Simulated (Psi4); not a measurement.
# CH3I (SMILES CI): BHLYP/def2-SVPD (core potential)

Aim: the vertical electron affinity of CH3I at BHLYP/def2-SVPD (core potential), from 2 runs. 

The results are computed with Psi4 1.11.

1 further run of the same task is left out (it didn't finish).

**Experimental background.**

NIST CCCBDB quotes, for the gas: dipole moment 1.62 D.

The runs below are set against these values where they give the same quantity.

## Step 1: The molecule

The species is CH3I (5 atoms), meant as a singlet with charge 0. As SMILES, `CI`. The coordinates come from a PBE0-D4/def2-TZVP relaxation.

Bond lengths: C1–I2 2.129 Å, C1–H3 1.086 Å, C1–H4 1.086 Å, C1–H5 1.086 Å. Angles: I2–C1–H3 107.7°, I2–C1–H4 107.7°, I2–C1–H5 107.7°, H3–C1–H4 111.2°, H3–C1–H5 111.2°, H4–C1–H5 111.2°.

## Step 2: Energy and forces at BHLYP/def2-SVPD (core potential)

input.in reads:

```
memory 2200 mb

molecule {
  C
  I 1 2.128963
  H 1 1.085552 2 107.69756
  H 1 1.085558 3 111.18526 2 -117.76762
  H 1 1.085549 3 111.18578 4 -124.46407
  symmetry c1
  no_reorient
  no_com
}

set puream true
set e_convergence 1e-09
set d_convergence 1e-08
set scf_type pk
set dft_radial_points 99
set dft_spherical_points 590

result, w = gradient('bhhlyp/def2-SVPD', return_wfn=True)
oeprop(w, 'MULLIKEN_CHARGES', 'MAYER_INDICES', 'QUADRUPOLE', title='BHHLYP')
```

On the command line:

```console
psi4 input.in input.out -n 1
```

input.out:

```text
[...]
    !!!  WARNING: ECP capability is in beta. Please check occupations closely.  !!!
[...]
  Running in c1 symmetry.
[...]
  Nuclear repulsion =   61.822915282791776
[...]
  Multiplicity = 1
[...]
  Nalpha       = 17
  Nbeta        = 17
[...]
    Number of basis functions: 79
[...]
   @RKS iter   1:  -337.15489595749767   -2.14488e+00   9.65461e-03 DIIS/ADIIS
[...]
   @RKS iter  10:  -337.50280418393845   -6.93490e-12   4.52746e-09 DIIS
[...]
    Orbital Energies [Eh]
    ---------------------
    Doubly Occupied:
       1A    -10.644989     2A     -7.184527     3A     -5.147226
       4A     -5.133273     5A     -5.133273     6A     -2.062511
       7A     -2.057425     8A     -2.057425     9A     -2.044821
      10A     -2.044821    11A     -0.854737    12A     -0.726177
      13A     -0.513266    14A     -0.513263    15A     -0.410067
      16A     -0.304425    17A     -0.304425
[...]
  @RKS Final Energy:  -337.50280418393845
   => Energetics <=
    Nuclear Repulsion Energy =             61.8229152827917758
    One-Electron Energy =                -693.7594605451037069
    Two-Electron Energy =                 309.4080636009316549
    DFT Exchange-Correlation Energy =     -14.9743225225581948
    Empirical Dispersion Energy =           0.0000000000000000
    VV10 Nonlocal Energy =                  0.0000000000000000
    Total Energy =                       -337.5028041839384514
[...]
  -Total Gradient:
     Atom            X                  Y                   Z
    ------   -----------------  -----------------  -----------------
       1       -0.000005933636     0.000001978775     0.003333256362
       2        0.000000143363    -0.000000316049    -0.006168855720
       3        0.000000410121     0.000131743134     0.000946228880
       4        0.000117393304    -0.000068041577     0.000945358871
       5       -0.000111965646    -0.000065395288     0.000947107338
[...]
 Multipole Moments:
 ------------------------------------------------------------------------------------
     Multipole            Electronic (a.u.)      Nuclear  (a.u.)        Total (a.u.)
 ------------------------------------------------------------------------------------
 L = 1.  Multiply by 2.5417464519 to convert [e a0] to [Debye]
 Dipole X            :         -0.0000218            0.0000233            0.0000015
 Dipole Y            :          0.0000146           -0.0000163           -0.0000016
 Dipole Z            :         22.4607152          -23.1482175           -0.6875023
 Magnitude           :                                                    0.6875023
 L = 2.  Multiply by 1.3450342976 to convert [e a0^2] to [Debye ang]
 Quadrupole XX       :        -31.7282987            5.7290144          -25.9992843
 Quadrupole XY       :          0.0000106           -0.0000069            0.0000037
[...]
  Mulliken Charges: (a.u.)
   Center  Symbol    Alpha    Beta     Spin     Total
       1     C     3.06344  3.06344  0.00000 -0.12689
       2     I    12.47797 12.47797  0.00000  0.04406
       3     H     0.48619  0.48619  0.00000  0.02763
       4     H     0.48620  0.48620  0.00000  0.02761
       5     H     0.48620  0.48620  0.00000  0.02760
   Total alpha = 17.00000, Total beta = 17.00000, Total charge =  0.00000
  Mayer Bond Indices:
[...]
```

Wall time 20 s (1 thread of AMD EPYC 7R43 (Zen 3), shared host); peak memory 0.88 GiB.

## Step 3: The doublet anion: a single-point energy at UBHLYP/def2-SVPD (core potential)

ch3i_ase.py reads:

```python
import numpy as np
from ase.calculators.psi4 import Psi4
from ase import Atoms

atoms = Atoms(['C', 'I', 'H', 'H', 'H'], positions=[
    [-0.044100, -0.162730, 0.153180],
    [0.368060, 1.358130, -1.278460],
    [0.760650, -0.889590, 0.103440],
    [-0.088230, 0.307420, 1.130650],
    [-0.996380, -0.613220, -0.108810],
])
calc = Psi4(atoms=atoms, method='bhhlyp', basis='def2-SVPD', memory='2200MB', num_threads=1, charge=-1, multiplicity=2, label='calc', reference='uks')
calc.psi4.set_options({'puream': True, 'e_convergence': 1e-09, 'd_convergence': 1e-08, 'scf_type': 'pk', 'dft_radial_points': 99, 'dft_spherical_points': 590, 'maxiter': 100})
atoms.calc = calc

print(f'energy: {atoms.get_potential_energy():.6f} eV')
```

On the command line:

```console
python ch3i_ase.py
```

calc.dat:

```text
[...]
    !!!  WARNING: ECP capability is in beta. Please check occupations closely.  !!!
[...]
  Running in c1 symmetry.
[...]
  Nuclear repulsion =   61.822912910671484
[...]
  Multiplicity = 2
[...]
  Nalpha       = 18
  Nbeta        = 17
[...]
    Number of basis functions: 79
[...]
   @UKS iter   1:  -336.84584325374112   -1.85862e+00   1.22855e-02 DIIS/ADIIS
[...]
   @UKS iter  16:  -337.47305449702247   -5.05906e-12   1.44990e-09 DIIS
[...]
   @S^2 Observed:                7.538007002E-01
[...]
    Orbital Energies [Eh]
    ---------------------
    Alpha Occupied:
       1A    -10.433523     2A     -6.990182     3A     -4.950830
       4A     -4.939862     5A     -4.939862     6A     -1.866639
       7A     -1.861970     8A     -1.861970     9A     -1.852313
      10A     -1.852313    11A     -0.667762    12A     -0.539425
      13A     -0.325065    14A     -0.325062    15A     -0.230419
      16A     -0.121495    17A     -0.121494    18A      0.062473
    Alpha Virtual:
      19A      0.177852    20A      0.182605    21A      0.182606
      22A      0.197329    23A      0.248173    24A      0.275769
      25A      0.275776    26A      0.293183    27A      0.293199
[...]
  @UKS Final Energy:  -337.47305449702247
   => Energetics <=
    Nuclear Repulsion Energy =             61.8229129106714836
    One-Electron Energy =                -700.2934390024970526
    Two-Electron Energy =                 316.0662193684497083
    DFT Exchange-Correlation Energy =     -15.0687477736465656
    Empirical Dispersion Energy =           0.0000000000000000
    VV10 Nonlocal Energy =                  0.0000000000000000
    Total Energy =                       -337.4730544970224742
[...]
 Multipole Moments:
 ------------------------------------------------------------------------------------
     Multipole            Electronic (a.u.)      Nuclear  (a.u.)        Total (a.u.)
 ------------------------------------------------------------------------------------
 L = 1.  Multiply by 2.5417464519 to convert [e a0] to [Debye]
 Dipole X            :          4.3710054           -4.4814188           -0.1104134
 Dipole Y            :         16.1288487          -16.5362928           -0.4074441
 Dipole Z            :        -15.1827114           15.5662439            0.3835325
 Magnitude           :                                                    0.5703499
[...]
```

Standard output:

```text
energy: -9183.109559 eV
```

Wall time 34 s (1 thread of AMD EPYC 7R43 (Zen 3), shared host); peak memory 0.91 GiB.

## Step 4: Outcome

Level: BHLYP/def2-SVPD (core potential).

| quantity | value |
| --- | --- |
| singlet CH3I: total energy | -337.50280 Eh |
| singlet CH3I: dipole moment | 1.75 D |
| singlet CH3I: HOMO energy | -8.28 eV |
| singlet CH3I: LUMO energy | -0.11 eV |
| singlet CH3I: HOMO–LUMO gap | 8.18 eV |
| singlet CH3I: largest force on an atom | 0.317 eV/Å |
| doublet anion: total energy | -337.47305 Eh |
| doublet anion: HOMO energy (highest over α and β) | 1.70 eV |
| doublet anion: LUMO energy (lowest over α and β) | 4.06 eV |
| doublet anion: ⟨S²⟩ | 0.754 |
| vertical electron affinity (to the doublet anion) | -0.810 eV |

The anion lies 0.81 eV (18.7 kcal/mol) above the neutral: the electron isn't bound at this level, and such a value depends on the basis. The largest force (singlet CH3I) is 0.32 eV/Å: the shape isn't a stationary point for this species at this level. At BHLYP/def2-SVPD: Experiment gives 1.62 D for the dipole moment (NIST CCCBDB), so the computed value is 0.13 D (8 %) too high. The HOMO (doublet anion) lies at positive energy, 1.70 eV; only total energies tell whether the electron is bound.
